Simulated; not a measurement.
# NaGeH (singlet): wB97X-V, wB97M-V over a scan of the distance Ge1–Na2, 6-31G

Aim: run NaGeH (singlet) with these functionals over a scan of the distance Ge1–Na2, and hold them against the top wave-function level at the same points.

Program: an electronic-structure code, Gaussian basis. Level of theory: 6-31G, all electrons in the functionals. These are calculated values, not measurements.

The runs, in order: wB97X-V, wB97M-V, at 2.257 Å; 2.666 Å; 2.892 Å; 3.127 Å; 3.445 Å; 4.019 Å; 4.526 Å; 5.264 Å; 6.204 Å; 7.916 Å; 9.872 Å.

38 further runs of the same task are left out: 23 for a known fault of the program, 14 that didn't finish, 1 set aside as unsound or not needed. Runs told in other sessions of the task aren't counted.

## 1. The system

The geometry derives from a PBE0/def2-TZVP stationary point (not a proven minimum). One bond is set to the value named and the two fragments are kept rigid. No spin-orbit coupling is included. The filled d shell of Ge may be among the frozen orbitals whatever the setting's name suggests.

3 atoms, charge 0, spin multiplicity 1.

Atoms are counted from 1 here; the program's logs count them from 0.

Bond lengths: Ge1–H3 1.609 Å.

Geometry (Å):

| atom | x (Å) | y (Å) | z (Å) |
| --- | --- | --- | --- |
| Ge1 | 0.0000 | -0.0269 | 0.6889 |
| Na2 | 0.0000 | 0.0157 | -2.2028 |
| H3 | 0.0000 | 1.5794 | 0.5948 |

No dispersion term is added; wB97X-V, wB97M-V hold VV10 nonlocal correlation.

The geometry shown and the zero of energy belong to the point 2.892 Å. The yardstick, FCI, and other wave-function levels (R restricted, U unrestricted, valence and pair active spaces) come from earlier runs.

## 2. wB97X-V, 2.257 Å

in.yaml reads:

```yaml
crystal:
  periodic: [false, false, false]
  atoms:
    - {symbol: Ge, position_ang: [0.000000, -0.024648, 0.537856]}
    - {symbol: Na, position_ang: [0.000000, 0.008538, -1.718900]}
    - {symbol: H, position_ang: [0.000000, 1.581619, 0.443726]}
basis:
  gaussian: {orbitals: 6-31G}
magnetization: {spin_polarized: true, initial_magnetization: 0}
hamiltonian: {xc: {name: wB97X-V}}
```

Launch:

```bash
$ dft run in.yaml --threads 1 --pin off --events-out ev --progress --plain --max-ram 2393MiB
```

Standard output, cut to the lines that bear on the results:

```text
Functional definition: wB97X-V
  name "wB97X-V"
  cite "Mardirossian & Head-Gordon, Phys. Chem. Chem. Phys. 16, 9904 (2014) doi:10.1039/C3CP54374A"
  cite "Becke, J. Chem. Phys. 107, 8554 (1997) doi:10.1063/1.475007"
  cite "Vydrov & Van Voorhis, J. Chem. Phys. 133, 244103 (2010) doi:10.1063/1.3521275"
[...]
      + integral(e_c_pw_opposite_spin*poly(b97_u_opposite, cos0, cos1)) + vv10(b, c)
415 factors; integrals over basis functions are off by at most 3.9e-4 eV
154 factors; integrals over basis functions are off by at most 3.4e-5 eV
[...]
mean field -60932.06216008 eV, -2239.2119831479 hartree, gradient 7.3e-6 eV, S^2 0.899010; 6 other end points of the search recorded, 0 dependent functions left out
reference -60932.06215928 eV, -2239.2119831185 hartree; 22, 22 occupied and 22, 22 virtual orbitals, 415 factors
Total energy: -60932.06215928 eV, -2239.2119831185 hartree
```

Run time: 13 s. Hardware: 1 thread of INTEL XEON PLATINUM 8581C at 2.10GHz, shared host.

From the report: ⟨S²⟩ of the determinant 0.899 (pure singlet: 0.00). The determinant of wB97X-V (⟨S²⟩ 0.90) is far from a pure spin state, so its energy mixes those of several spin states; that is harmless only where they are near-degenerate.

## 3. wB97X-V, 2.666 Å

in.yaml reads:

```yaml
crystal:
  periodic: [false, false, false]
  atoms:
    - {symbol: Ge, position_ang: [0.000000, -0.026079, 0.635145]}
    - {symbol: Na, position_ang: [0.000000, 0.013121, -2.030567]}
    - {symbol: H, position_ang: [0.000000, 1.580188, 0.541015]}
basis:
  gaussian: {orbitals: 6-31G}
magnetization: {spin_polarized: true, initial_magnetization: 0}
hamiltonian: {xc: {name: wB97X-V}}
```

The command is unchanged.

Standard output, cut to the lines that bear on the results:

```text
Functional definition: wB97X-V
  name "wB97X-V"
  cite "Mardirossian & Head-Gordon, Phys. Chem. Chem. Phys. 16, 9904 (2014) doi:10.1039/C3CP54374A"
  cite "Becke, J. Chem. Phys. 107, 8554 (1997) doi:10.1063/1.475007"
  cite "Vydrov & Van Voorhis, J. Chem. Phys. 133, 244103 (2010) doi:10.1063/1.3521275"
[...]
      + integral(e_c_pw_opposite_spin*poly(b97_u_opposite, cos0, cos1)) + vv10(b, c)
414 factors; integrals over basis functions are off by at most 4.0e-4 eV
154 factors; integrals over basis functions are off by at most 3.5e-5 eV
[...]
mean field -60932.83401623 eV, -2239.2403483383 hartree, gradient 1.6e-5 eV, S^2 0.628935; 7 other end points of the search recorded, 0 dependent functions left out
reference -60932.83401543 eV, -2239.2403483088 hartree; 22, 22 occupied and 22, 22 virtual orbitals, 414 factors
Total energy: -60932.83401543 eV, -2239.2403483088 hartree
```

Run time: 13 s. Hardware: 1 thread of INTEL XEON PLATINUM 8581C at 2.10GHz, shared host.

From the report: ⟨S²⟩ of the determinant 0.629 (pure singlet: 0.00). The determinant of wB97X-V (⟨S²⟩ 0.63) is far from a pure spin state, so its energy mixes those of several spin states; that is harmless only where they are near-degenerate.

## 4. wB97X-V, 2.892 Å

in.yaml reads:

```yaml
crystal:
  periodic: [false, false, false]
  atoms:
    - {symbol: Ge, position_ang: [0.000000, -0.026870, 0.688911]}
    - {symbol: Na, position_ang: [0.000000, 0.015653, -2.202807]}
    - {symbol: H, position_ang: [0.000000, 1.579397, 0.594781]}
basis:
  gaussian: {orbitals: 6-31G}
magnetization: {spin_polarized: true, initial_magnetization: 0}
hamiltonian: {xc: {name: wB97X-V}}
```

Launched as before.

Standard output, cut to the lines that bear on the results:

```text
Functional definition: wB97X-V
  name "wB97X-V"
  cite "Mardirossian & Head-Gordon, Phys. Chem. Chem. Phys. 16, 9904 (2014) doi:10.1039/C3CP54374A"
  cite "Becke, J. Chem. Phys. 107, 8554 (1997) doi:10.1063/1.475007"
  cite "Vydrov & Van Voorhis, J. Chem. Phys. 133, 244103 (2010) doi:10.1063/1.3521275"
[...]
      + integral(e_c_pw_opposite_spin*poly(b97_u_opposite, cos0, cos1)) + vv10(b, c)
414 factors; integrals over basis functions are off by at most 4.0e-4 eV
154 factors; integrals over basis functions are off by at most 3.6e-5 eV
[...]
mean field -60932.87948931 eV, -2239.2420194431 hartree, gradient 1.5e-5 eV, S^2 0.521837; 7 other end points of the search recorded, 0 dependent functions left out
reference -60932.87948852 eV, -2239.2420194141 hartree; 22, 22 occupied and 22, 22 virtual orbitals, 414 factors
Total energy: -60932.87948852 eV, -2239.2420194141 hartree
```

Wall time 13 s (1 thread of INTEL XEON PLATINUM 8581C at 2.10GHz, shared host).

From the report: ⟨S²⟩ of the determinant 0.522 (pure singlet: 0.00). The determinant of wB97X-V (⟨S²⟩ 0.52) is far from a pure spin state, so its energy mixes those of several spin states; that is harmless only where they are near-degenerate.

## 5. wB97X-V, 3.127 Å

in.yaml reads:

```yaml
crystal:
  periodic: [false, false, false]
  atoms:
    - {symbol: Ge, position_ang: [0.000000, -0.027691, 0.744804]}
    - {symbol: Na, position_ang: [0.000000, 0.018286, -2.381858]}
    - {symbol: H, position_ang: [0.000000, 1.578576, 0.650674]}
basis:
  gaussian: {orbitals: 6-31G}
magnetization: {spin_polarized: true, initial_magnetization: 0}
hamiltonian: {xc: {name: wB97X-V}}
```

Launched as before.

Standard output, cut to the lines that bear on the results:

```text
Functional definition: wB97X-V
  name "wB97X-V"
  cite "Mardirossian & Head-Gordon, Phys. Chem. Chem. Phys. 16, 9904 (2014) doi:10.1039/C3CP54374A"
  cite "Becke, J. Chem. Phys. 107, 8554 (1997) doi:10.1063/1.475007"
  cite "Vydrov & Van Voorhis, J. Chem. Phys. 133, 244103 (2010) doi:10.1063/1.3521275"
[...]
      + integral(e_c_pw_opposite_spin*poly(b97_u_opposite, cos0, cos1)) + vv10(b, c)
414 factors; integrals over basis functions are off by at most 4.0e-4 eV
154 factors; integrals over basis functions are off by at most 3.7e-5 eV
[...]
mean field -60932.79206727 eV, -2239.2388067421 hartree, gradient 1.2e-5 eV, S^2 0.453164; 8 other end points of the search recorded, 0 dependent functions left out
reference -60932.79206648 eV, -2239.2388067131 hartree; 22, 22 occupied and 22, 22 virtual orbitals, 414 factors
Total energy: -60932.79206648 eV, -2239.2388067131 hartree
```

It took 13 s on 1 thread of INTEL XEON PLATINUM 8581C at 2.10GHz, shared host.

From the report: ⟨S²⟩ of the determinant 0.453 (pure singlet: 0.00).

From 2.892 Å: +8.4 kJ/mol.

## 6. wB97X-V, 3.445 Å

in.yaml reads:

```yaml
crystal:
  periodic: [false, false, false]
  atoms:
    - {symbol: Ge, position_ang: [0.000000, -0.028804, 0.820447]}
    - {symbol: Na, position_ang: [0.000000, 0.021850, -2.624181]}
    - {symbol: H, position_ang: [0.000000, 1.577463, 0.726317]}
basis:
  gaussian: {orbitals: 6-31G}
magnetization: {spin_polarized: true, initial_magnetization: 0}
hamiltonian: {xc: {name: wB97X-V}}
```

The command is unchanged.

Standard output, cut to the lines that bear on the results:

```text
Functional definition: wB97X-V
  name "wB97X-V"
  cite "Mardirossian & Head-Gordon, Phys. Chem. Chem. Phys. 16, 9904 (2014) doi:10.1039/C3CP54374A"
  cite "Becke, J. Chem. Phys. 107, 8554 (1997) doi:10.1063/1.475007"
  cite "Vydrov & Van Voorhis, J. Chem. Phys. 133, 244103 (2010) doi:10.1063/1.3521275"
[...]
      + integral(e_c_pw_opposite_spin*poly(b97_u_opposite, cos0, cos1)) + vv10(b, c)
414 factors; integrals over basis functions are off by at most 4.0e-4 eV
154 factors; integrals over basis functions are off by at most 2.9e-5 eV
[...]
mean field -60932.56622896 eV, -2239.2305073376 hartree, gradient 1.2e-5 eV, S^2 0.416368; 6 other end points of the search recorded, 0 dependent functions left out
reference -60932.56622816 eV, -2239.2305073081 hartree; 22, 22 occupied and 22, 22 virtual orbitals, 414 factors
Total energy: -60932.56622816 eV, -2239.2305073081 hartree
```

Wall time 14 s (1 thread of INTEL XEON PLATINUM 8581C at 2.10GHz, shared host).

From the report: ⟨S²⟩ of the determinant 0.416 (pure singlet: 0.00).

From 2.892 Å: +30.2 kJ/mol.

## 7. wB97X-V, 4.019 Å

in.yaml reads:

```yaml
crystal:
  periodic: [false, false, false]
  atoms:
    - {symbol: Ge, position_ang: [0.000000, -0.555120, 1.370899]}
    - {symbol: Na, position_ang: [0.000000, -0.496027, -2.647667]}
    - {symbol: H, position_ang: [0.000000, 1.051147, 1.276769]}
basis:
  gaussian: {orbitals: 6-31G}
magnetization: {spin_polarized: true, initial_magnetization: 0}
hamiltonian: {xc: {name: wB97X-V}}
```

Launched as before.

Standard output, cut to the lines that bear on the results:

```text
Functional definition: wB97X-V
  name "wB97X-V"
  cite "Mardirossian & Head-Gordon, Phys. Chem. Chem. Phys. 16, 9904 (2014) doi:10.1039/C3CP54374A"
  cite "Becke, J. Chem. Phys. 107, 8554 (1997) doi:10.1063/1.475007"
  cite "Vydrov & Van Voorhis, J. Chem. Phys. 133, 244103 (2010) doi:10.1063/1.3521275"
[...]
      + integral(e_c_pw_opposite_spin*poly(b97_u_opposite, cos0, cos1)) + vv10(b, c)
414 factors; integrals over basis functions are off by at most 4.2e-4 eV
154 factors; integrals over basis functions are off by at most 3.1e-5 eV
[...]
mean field -60932.13582385 eV, -2239.2146902415 hartree, gradient 4.9e-6 eV, S^2 0.665301; 12 other end points of the search recorded, 0 dependent functions left out
reference -60932.13582501 eV, -2239.2146902839 hartree; 22, 22 occupied and 22, 22 virtual orbitals, 414 factors
Total energy: -60932.13582501 eV, -2239.2146902839 hartree
```

Wall time 29 s (1 thread of INTEL XEON PLATINUM 8581C at 2.10GHz, shared host).

From the report: ⟨S²⟩ of the determinant 0.665 (pure singlet: 0.00). The determinant of wB97X-V (⟨S²⟩ 0.67) is far from a pure spin state, so its energy mixes those of several spin states; that is harmless only where they are near-degenerate.

From 2.892 Å: +71.8 kJ/mol.

## 8. wB97X-V, 4.526 Å

in.yaml reads:

```yaml
crystal:
  periodic: [false, false, false]
  atoms:
    - {symbol: Ge, position_ang: [0.000000, -0.557605, 1.539880]}
    - {symbol: Na, position_ang: [0.000000, -0.491057, -2.985630]}
    - {symbol: H, position_ang: [0.000000, 1.048662, 1.445750]}
basis:
  gaussian: {orbitals: 6-31G}
magnetization: {spin_polarized: true, initial_magnetization: 0}
hamiltonian: {xc: {name: wB97X-V}}
```

The command is unchanged.

Standard output, cut to the lines that bear on the results:

```text
Functional definition: wB97X-V
  name "wB97X-V"
  cite "Mardirossian & Head-Gordon, Phys. Chem. Chem. Phys. 16, 9904 (2014) doi:10.1039/C3CP54374A"
  cite "Becke, J. Chem. Phys. 107, 8554 (1997) doi:10.1063/1.475007"
  cite "Vydrov & Van Voorhis, J. Chem. Phys. 133, 244103 (2010) doi:10.1063/1.3521275"
[...]
      + integral(e_c_pw_opposite_spin*poly(b97_u_opposite, cos0, cos1)) + vv10(b, c)
417 factors; integrals over basis functions are off by at most 3.8e-4 eV
154 factors; integrals over basis functions are off by at most 3.3e-5 eV
[...]
mean field -60931.95496003 eV, -2239.2080436188 hartree, gradient 9.9e-6 eV, S^2 0.830774; 7 other end points of the search recorded, 0 dependent functions left out
reference -60931.95496218 eV, -2239.2080436977 hartree; 22, 22 occupied and 22, 22 virtual orbitals, 417 factors
Total energy: -60931.95496218 eV, -2239.2080436977 hartree
```

Run time: 23 s. Hardware: 1 thread of INTEL XEON PLATINUM 8581C at 2.10GHz, shared host.

From the report: ⟨S²⟩ of the determinant 0.831 (pure singlet: 0.00). The determinant of wB97X-V (⟨S²⟩ 0.83) is far from a pure spin state, so its energy mixes those of several spin states; that is harmless only where they are near-degenerate.

From 2.892 Å: +89.2 kJ/mol.

## 9. wB97X-V, 5.264 Å

in.yaml reads:

```yaml
crystal:
  periodic: [false, false, false]
  atoms:
    - {symbol: Ge, position_ang: [0.000000, -0.561222, 1.785854]}
    - {symbol: Na, position_ang: [0.000000, -0.483823, -3.477577]}
    - {symbol: H, position_ang: [0.000000, 1.045045, 1.691724]}
basis:
  gaussian: {orbitals: 6-31G}
magnetization: {spin_polarized: true, initial_magnetization: 0}
hamiltonian: {xc: {name: wB97X-V}}
```

Same command.

Standard output, cut to the lines that bear on the results:

```text
Functional definition: wB97X-V
  name "wB97X-V"
  cite "Mardirossian & Head-Gordon, Phys. Chem. Chem. Phys. 16, 9904 (2014) doi:10.1039/C3CP54374A"
  cite "Becke, J. Chem. Phys. 107, 8554 (1997) doi:10.1063/1.475007"
  cite "Vydrov & Van Voorhis, J. Chem. Phys. 133, 244103 (2010) doi:10.1063/1.3521275"
[...]
      + integral(e_c_pw_opposite_spin*poly(b97_u_opposite, cos0, cos1)) + vv10(b, c)
414 factors; integrals over basis functions are off by at most 5.0e-4 eV
154 factors; integrals over basis functions are off by at most 3.7e-5 eV
[...]
mean field -60931.85108090 eV, -2239.2042261312 hartree, gradient 1.4e-6 eV, S^2 0.957673; 5 other end points of the search recorded, 0 dependent functions left out
reference -60931.85108366 eV, -2239.2042262325 hartree; 22, 22 occupied and 22, 22 virtual orbitals, 414 factors
Total energy: -60931.85108366 eV, -2239.2042262325 hartree
```

Run time: 22 s. Hardware: 1 thread of INTEL XEON PLATINUM 8581C at 2.10GHz, shared host.

From the report: ⟨S²⟩ of the determinant 0.958 (pure singlet: 0.00). The determinant of wB97X-V (⟨S²⟩ 0.96) is far from a pure spin state, so its energy mixes those of several spin states; that is harmless only where they are near-degenerate.

From 2.892 Å: +99.2 kJ/mol.

## 10. wB97X-V, 6.204 Å

in.yaml reads:

```yaml
crystal:
  periodic: [false, false, false]
  atoms:
    - {symbol: Ge, position_ang: [0.000000, -0.565829, 2.099153]}
    - {symbol: Na, position_ang: [0.000000, -0.474609, -4.104176]}
    - {symbol: H, position_ang: [0.000000, 1.040438, 2.005023]}
basis:
  gaussian: {orbitals: 6-31G}
magnetization: {spin_polarized: true, initial_magnetization: 0}
hamiltonian: {xc: {name: wB97X-V}}
```

Launched as before.

Standard output, cut to the lines that bear on the results:

```text
Functional definition: wB97X-V
  name "wB97X-V"
  cite "Mardirossian & Head-Gordon, Phys. Chem. Chem. Phys. 16, 9904 (2014) doi:10.1039/C3CP54374A"
  cite "Becke, J. Chem. Phys. 107, 8554 (1997) doi:10.1063/1.475007"
  cite "Vydrov & Van Voorhis, J. Chem. Phys. 133, 244103 (2010) doi:10.1063/1.3521275"
[...]
      + integral(e_c_pw_opposite_spin*poly(b97_u_opposite, cos0, cos1)) + vv10(b, c)
414 factors; integrals over basis functions are off by at most 5.4e-4 eV
154 factors; integrals over basis functions are off by at most 4.4e-5 eV
[...]
mean field -60931.81508645 eV, -2239.2029033594 hartree, gradient 9.6e-6 eV, S^2 0.993577; 5 other end points of the search recorded, 0 dependent functions left out
reference -60931.81508933 eV, -2239.2029034651 hartree; 22, 22 occupied and 22, 22 virtual orbitals, 414 factors
Total energy: -60931.81508933 eV, -2239.2029034651 hartree
```

Wall time 21 s (1 thread of INTEL XEON PLATINUM 8581C at 2.10GHz, shared host).

From the report: ⟨S²⟩ of the determinant 0.994 (pure singlet: 0.00). The determinant of wB97X-V (⟨S²⟩ 0.99) is far from a pure spin state, so its energy mixes those of several spin states; that is harmless only where they are near-degenerate.

From 2.892 Å: +102.7 kJ/mol.

## 11. wB97X-V, 7.916 Å

in.yaml reads:

```yaml
crystal:
  periodic: [false, false, false]
  atoms:
    - {symbol: Ge, position_ang: [0.000000, -0.574220, 2.669758]}
    - {symbol: Na, position_ang: [0.000000, -0.457827, -5.245386]}
    - {symbol: H, position_ang: [0.000000, 1.032047, 2.575628]}
basis:
  gaussian: {orbitals: 6-31G}
magnetization: {spin_polarized: true, initial_magnetization: 0}
hamiltonian: {xc: {name: wB97X-V}}
```

Same command.

Standard output, cut to the lines that bear on the results:

```text
Functional definition: wB97X-V
  name "wB97X-V"
  cite "Mardirossian & Head-Gordon, Phys. Chem. Chem. Phys. 16, 9904 (2014) doi:10.1039/C3CP54374A"
  cite "Becke, J. Chem. Phys. 107, 8554 (1997) doi:10.1063/1.475007"
  cite "Vydrov & Van Voorhis, J. Chem. Phys. 133, 244103 (2010) doi:10.1063/1.3521275"
[...]
      + integral(e_c_pw_opposite_spin*poly(b97_u_opposite, cos0, cos1)) + vv10(b, c)
414 factors; integrals over basis functions are off by at most 5.9e-4 eV
155 factors; integrals over basis functions are off by at most 4.9e-5 eV
[...]
mean field -60931.80470987 eV, -2239.2025220272 hartree, gradient 4.1e-6 eV, S^2 1.000512; 5 other end points of the search recorded, 0 dependent functions left out
reference -60931.80471297 eV, -2239.2025221410 hartree; 22, 22 occupied and 22, 22 virtual orbitals, 414 factors
Total energy: -60931.80471297 eV, -2239.2025221410 hartree
```

It took 36 s on 1 thread of INTEL XEON PLATINUM 8581C at 2.10GHz, shared host; peak memory 0.26 GiB.

From the report: ⟨S²⟩ of the determinant 1.001 (pure singlet: 0.00). The determinant of wB97X-V (⟨S²⟩ 1.00) is far from a pure spin state, so its energy mixes those of several spin states; that is harmless only where they are near-degenerate.

From 2.892 Å: +103.7 kJ/mol.

## 12. wB97X-V, 9.872 Å

in.yaml reads:

```yaml
crystal:
  periodic: [false, false, false]
  atoms:
    - {symbol: Ge, position_ang: [0.000000, -0.583807, 3.321688]}
    - {symbol: Na, position_ang: [0.000000, -0.438654, -6.549245]}
    - {symbol: H, position_ang: [0.000000, 1.022460, 3.227558]}
basis:
  gaussian: {orbitals: 6-31G}
magnetization: {spin_polarized: true, initial_magnetization: 0}
hamiltonian: {xc: {name: wB97X-V}}
```

Same command.

Standard output, cut to the lines that bear on the results:

```text
Functional definition: wB97X-V
  name "wB97X-V"
  cite "Mardirossian & Head-Gordon, Phys. Chem. Chem. Phys. 16, 9904 (2014) doi:10.1039/C3CP54374A"
  cite "Becke, J. Chem. Phys. 107, 8554 (1997) doi:10.1063/1.475007"
  cite "Vydrov & Van Voorhis, J. Chem. Phys. 133, 244103 (2010) doi:10.1063/1.3521275"
[...]
      + integral(e_c_pw_opposite_spin*poly(b97_u_opposite, cos0, cos1)) + vv10(b, c)
414 factors; integrals over basis functions are off by at most 6.0e-4 eV
156 factors; integrals over basis functions are off by at most 5.1e-5 eV
[...]
mean field -60931.80336863 eV, -2239.2024727373 hartree, gradient 7.4e-6 eV, S^2 1.000759; 6 other end points of the search recorded, 0 dependent functions left out
reference -60931.80337124 eV, -2239.2024728333 hartree; 22, 22 occupied and 22, 22 virtual orbitals, 414 factors
Total energy: -60931.80337124 eV, -2239.2024728333 hartree
```

Run time: 50 s. Hardware: 1 thread of INTEL XEON PLATINUM 8581C at 2.10GHz, shared host; peak memory 0.26 GiB.

From the report: ⟨S²⟩ of the determinant 1.001 (pure singlet: 0.00). The determinant of wB97X-V (⟨S²⟩ 1.00) is far from a pure spin state, so its energy mixes those of several spin states; that is harmless only where they are near-degenerate.

From 2.892 Å: +103.8 kJ/mol.

## 13. wB97M-V, 2.257 Å

in.yaml reads:

```yaml
crystal:
  periodic: [false, false, false]
  atoms:
    - {symbol: Ge, position_ang: [0.000000, -0.024648, 0.537856]}
    - {symbol: Na, position_ang: [0.000000, 0.008538, -1.718900]}
    - {symbol: H, position_ang: [0.000000, 1.581619, 0.443726]}
basis:
  gaussian: {orbitals: 6-31G}
magnetization: {spin_polarized: true, initial_magnetization: 0}
hamiltonian: {xc: {name: wB97M-V}}
output: {orbitals: {seedname: orbitals}}
```

Same command.

Standard output, cut to the lines that bear on the results:

```text
Functional definition: wB97M-V
  name "wB97M-V"
  cite "Mardirossian & Head-Gordon, J. Chem. Phys. 144, 214110 (2016) doi:10.1063/1.4952647"
  cite "Becke, J. Chem. Phys. 107, 8554 (1997) doi:10.1063/1.475007"
  cite "Vydrov & Van Voorhis, J. Chem. Phys. 133, 244103 (2010) doi:10.1063/1.3521275"
  # Of w^i u^j: cxij and so on, Table III.
[...]
  gx(w, u) = 1 - cx + cx01*u + cx10*w
[...]
415 factors; integrals over basis functions are off by at most 3.9e-4 eV
154 factors; integrals over basis functions are off by at most 3.4e-5 eV
[...]
mean field -60934.82665169 eV, -2239.3135763405 hartree, gradient 5.2e-6 eV, S^2 0.847179; 6 other end points of the search recorded, 0 dependent functions left out
reference -60934.82670171 eV, -2239.3135781787 hartree; 22, 22 occupied and 22, 22 virtual orbitals, 415 factors
Total energy: -60934.82670171 eV, -2239.3135781787 hartree
```

It took 16 s on 1 thread of INTEL XEON PLATINUM 8581C at 2.10GHz, shared host; peak memory 0.28 GiB.

From the report: ⟨S²⟩ of the determinant 0.847 (pure singlet: 0.00). The determinant of wB97M-V (⟨S²⟩ 0.85) is far from a pure spin state, so its energy mixes those of several spin states; that is harmless only where they are near-degenerate.

[end of part 1 of 2]

Hardware for the timed runs behind this: one thread of Intel Xeon Platinum 8581C. The machines were shared, and the program was a development build.
